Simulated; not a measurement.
# SrSc2F6: a trial structure relaxed

Where does this trial cell of SrSc2F6 go when cell and atoms are let free?

Program: an electronic-structure code. Level of theory: DFT PBE, scalar-relativistic, plane waves, PAW. These are calculated values, not measurements.

### 1 The structure to begin with

It takes space group P-6m2 (No. 187, hexagonal). The conventional cell has a = 6.217 Å, b = 6.217 Å, c = 6.001 Å, α = 90.00°, β = 90.00°, γ = 120.00°. Sr (site symmetry -6m2) is surrounded by 3 Sc at 3.59 Å and 12 F at 3.60 Å. Sc (site symmetry -6m2) is surrounded by 6 F at 2.27 Å. Sc (site symmetry -6m2) is surrounded by 6 F at 2.45 Å. Around F (site symmetry m) lie 2 Sc at 2.27 to 2.45 Å.

As a file:

```cif
data_structure
_symmetry_space_group_name_H-M 'P-6m2'
_symmetry_Int_Tables_number 187
_cell_length_a 6.2166
_cell_length_b 6.2166
_cell_length_c 6.0006
_cell_angle_alpha 90.000
_cell_angle_beta 90.000
_cell_angle_gamma 120.000
_cell_volume 200.83
loop_
_atom_site_label
_atom_site_type_symbol
_atom_site_symmetry_multiplicity
_atom_site_Wyckoff_symbol
_atom_site_fract_x
_atom_site_fract_y
_atom_site_fract_z
_atom_site_occupancy
Sr1 Sr 1 b 0.00000 0.00000 0.50000 1
Sc1 Sc 1 e 0.66667 0.33333 0.00000 1
Sc2 Sc 1 d 0.33333 0.66667 0.50000 1
F1 F 6 n 0.48646 0.97292 0.80303 1
```

Recipe of the guess: 6-connected net, bridging atoms on its edges, bridges bent, guests in its cages (P-6m2, No. 187). Lengths come from tabulated atomic sizes and are only a guess.

### 2 A first look at the guess

Contents of input.yaml:

```yaml
crystal:
  lattice:
    - [6.21657689, 0.0, 0.0]
    - [-3.10828845, 5.38371351, 0.0]
    - [0.0, 0.0, 6.00055544]
  atoms:
    - { symbol: Sr, position: [0.0, 0.0, 0.5] }
    - { symbol: Sc, position: [0.66666667, 0.33333333, 0.0] }
    - { symbol: Sc, position: [0.33333333, 0.66666667, 0.5] }
    - { symbol: F, position: [0.48645933, 0.97291865, 0.80302624] }
    - { symbol: F, position: [0.48645933, 0.51354067, 0.80302624] }
    - { symbol: F, position: [0.02708135, 0.51354067, 0.80302624] }
    - { symbol: F, position: [0.48645933, 0.97291865, 0.19697376] }
    - { symbol: F, position: [0.48645933, 0.51354067, 0.19697376] }
    - { symbol: F, position: [0.02708135, 0.51354067, 0.19697376] }
basis:
  ecutwfc: 420
kpoints:
  mp_grid: { grid: [3, 3, 4] }
hamiltonian:
  xc: pbe
scf:
  occupations: { method: gaussian, width: 0.1 }
  lower_state_search: "off"
output:
  forces: true
  stress: true
  eigenvalues: true
```

Run with:

```console
$ dft run input.yaml --threads 1 --pin off --max-ram 2560MiB --backend cpu --events-out ev --progress --plain --runs-dir out
```

The program printed (excerpt; [...] marks lines left out):

```text
[...]
SCF converged after 11 iterations
Free energy (F): -12674.213964 eV
[...]
E sigma→0 (E₀):  -12674.204922 eV
Entropy (-TS):   -0.018084 eV (-2.009 meV/atom)
Fermi energy:    4.734801 eV
[...]
--- Forces (eV/Å), atoms counted from 1 ---
  atom   1  Sr     0.00000000     0.00000000     0.00000000
  atom   2  Sc     0.00000000     0.00000000     0.00000000
  atom   3  Sc    -0.00000000     0.00000000     0.00000000
  atom   4  F     -0.00000000     1.31830430    -1.25431793
  atom   5  F      1.14168502    -0.65915215    -1.25431793
  atom   6  F     -1.14168502    -0.65915215    -1.25431793
  atom   7  F     -0.00000000     1.31830430     1.25431793
  atom   8  F      1.14168502    -0.65915215     1.25431793
[...]
--- Stress (GPa, compression-positive) ---
      -10.714207       0.000000       0.000000
        0.000000     -10.714207       0.000000
        0.000000       0.000000      -8.450157
  P = ⅓ Tr σ = -9.9595 GPa (-99.595 kbar)
--- Band table (eV; the first three rows and the last of 9) ---
[...]
```

Wall time 7.5 s (1 thread of Arm Neoverse V2, shared host); peak memory 0.4 GiB.

The probe gives pressure -10.0 GPa, largest force 1.82 eV/Å, gap on this mesh 0.13 eV. A cheap, loose relaxation comes first.

[end of part 1 of 4]
